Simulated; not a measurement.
# P: energy landscapes, part 3 of 3

This session takes P and sets out to disturb the structure and relax it again.

DFT PBEsol, scalar-relativistic, plane waves, PAW. The steps go on from the part before.

**8. Breaking the symmetry**

Cell sheared at random, sigma 0.06, atoms nudged by 0.01 Å. Displacements in the unstrained cell, with the mean shift removed:

```tsv
atom	ux (Å)	uy (Å)	uz (Å)
P1	-0.005	-0.004	-0.010
P2	0.000	-0.001	0.006
P3	0.003	-0.001	0.021
P4	0.002	0.006	-0.018
```

Strain (xx, yy, zz, yz, xz, xy; engineering shear): (-0.0631, 0.0619, 0.0012, 0.0516, -0.0040, 0.1806).

**9. Single point of the disturbed structure**

The input, input.yaml:

```yaml
crystal:
  lattice:
    - [1.089428879, -5.3141776337, -0.1360976983]
    - [2.0186156986, 5.6137193695, 0.1294898469]
    - [-0.0083602129, 0.1083225999, 4.2021837953]
  atoms:
    - { symbol: P, position: [0.1042915753, 0.892879037, 0.9246641791] }
    - { symbol: P, position: [0.6052869175, 0.3945969145, 0.5743980318] }
    - { symbol: P, position: [0.8956469126, 0.1060060493, 0.0779899717] }
    - { symbol: P, position: [0.3947745946, 0.6065179991, 0.4229478174] }
basis:
  ecutwfc: 420
kpoints:
  mp_grid: { grid: [10, 10, 8] }
hamiltonian:
  xc: pbesol
scf:
  occupations: { method: gaussian, width: 0.15 }
output:
  forces: true
  stress: true
  eigenvalues: true
```

Command:

```console
> dft run input.yaml --threads 2 --pin off --max-ram 5120MiB --backend cpu --events-out ev --progress --plain --runs-dir out
```

The program printed (excerpt; [...] marks lines left out):

```text
Warning: RAYON_NUM_THREADS=2 ignored (pool sized by the plan → 2); use --threads N
[...]
Pseudopotentials: kind: paw
Pseudopotential: P, paw, valence charge 5, recommended cutoff 420 eV (normal), P.paw
Functional definition: PBEsol
[...]
Crystal: 4 atoms, lattice volume = 70.732 Å³
Basis set: ecut = 420 eV, 1369 PW (Γ), exchange–correlation on 80×80×60 points (8 copies of the dense FFT grid, shifted against one another)
[...]
  atom   3  P     -0.70756454    -0.17659312    -1.19532845
  atom   4  P     -0.55513449    -0.32157887     0.82410429
[...]
--- Stress (GPa, compression-positive) ---
       12.778845      -5.163249       1.236181
       -5.163250      -3.752573      -1.596006
        1.236181      -1.596006       5.922865
  P = ⅓ Tr σ = 4.9830 GPa (49.830 kbar)
--- Band table (eV; the first three rows and the last of 404) ---
  k-point 0: bands = ["-7.8062", "-5.2380", "-0.1103", "0.9966", "3.1410", "3.7812", "4.8507", "5.2161", "5.9266", "7.5053", "8.3613", "10.2399", "10.9992", "13.0241"]
[...]
```

Run time: 18 s. Hardware: 2 threads of Intel Xeon at 2.70GHz, shared host; peak memory 0.73 GiB.

**10. Relaxation of the disturbed structure**

input.yaml: that of step 9 with these lines changed.

```diff
@@ -22 +22,5 @@
   eigenvalues: true
+relax:
+  adjacent_minimum: "off"
+  f_tol: 0.01
+  max_steps: 80
```

Command:

```console
> dft run input.yaml --threads 2 --pin off --max-ram 5120MiB --backend cpu --events-out ev --progress --plain --runs-dir out
```

The program printed (excerpt; [...] marks lines left out):

```text
Warning: output.stress: scf.convergence.dr2_threshold = 1e-7 eV (the SCF's general default) is looser than the 4e-10 eV advised for a printed stress (1e-10 eV for each atom of the cell: 4). What an SCF threshold leaves in a stress goes as its square root, and in the free energy as the [...]
Warning: RAYON_NUM_THREADS=2 ignored (pool sized by the plan → 2); use --threads N
[...]
[... 3 set-up lines as earlier in the session ...]
[...]
Crystal: 4 atoms, lattice volume = 70.732 Å³
[...]
  k-point 0: bands = ["-7.8425", "-4.9184", "-0.6001", "0.9598", "2.8427", "3.9312", "4.8477", "5.0545", "6.7303", "7.1642", "8.8919", "9.9281", "11.6195", "12.4462"]
[...]
--- Relaxed structure (6 steps of the walk, 6 accepted, 0 SCFs on fresh bases) ---
  F+E_penalty+E_count = -2959.93463126 eV   max|allowed force component| = 9.674e-3 eV/Å
  atoms:
    - { symbol: P, position: [0.17104825817016764, 0.9651161634128138, 0.9435884060704096] }
    - { symbol: P, position: [0.6692188859235279, 0.46429546192303073, 0.5823405425360789] }
    - { symbol: P, position: [0.8289893946451337, 0.03487886869823139, 0.05640185959420281] }
    - { symbol: P, position: [0.33074346126117166, 0.5357095058659245, 0.41766919179930917] }
```

Run time: 1.8 min. Hardware: 2 threads of Intel Xeon at 2.70GHz, shared host; peak memory 0.78 GiB.

Step by step:

| step | energy from step 1 (eV/cell) | largest force component (eV/Å) |
| --- | --- | --- |
| 1 | 0.0000 | 1.1953 |
| 2 | -0.3383 | 0.4905 |
| 3 | -0.3932 | 0.2636 |
| 4 | -0.4071 | 0.1336 |
| 5 | -0.4083 | 0.0097 |
| 6 | -0.4083 | 0.0097 |

Step 1 is the start.

**11. Results**

This closing draws on all 3 parts. Changes of volume or cell count from the first structure of part 1.

| quantity | value |
| --- | --- |
| cost of the disturbance (test of stability by relaxation, step 5) | 1041.8 meV/atom |
| end of the relaxation, from the reference (test of stability by relaxation, step 5) | +0.0 meV/atom |
| final space group (test of stability by relaxation, step 5) | Cmce (tolerance 0.05 Å; reference Cmce) |
| volume change (test of stability by relaxation, step 5) | -0.11 % |
| cost of the disturbance (symmetry broken, then relaxed, step 8) | 155.1 meV/atom |
| end of the relaxation, from the reference (symmetry broken, then relaxed, step 8) | +53.0 meV/atom |
| final space group (symmetry broken, then relaxed, step 8) | P-1 (tolerance 0.05 Å; reference Cmce) |
| step 3, run with pseudopotentials.kind nc, spin_polarized true, spin_orbit true (against step 2) | refused |

In words: Test of stability by relaxation, step 5: the relaxation returns to the undisturbed structure, within 1.5 meV/atom: a sign of a true local minimum against this disturbance. Symmetry broken, then relaxed, step 8: it ends 53.0 meV/atom above the reference, since the strained cell was held fixed. Where forces pass 15 eV/Å atoms stand far too close, the PAW spheres overlap strongly and those numbers are rough.
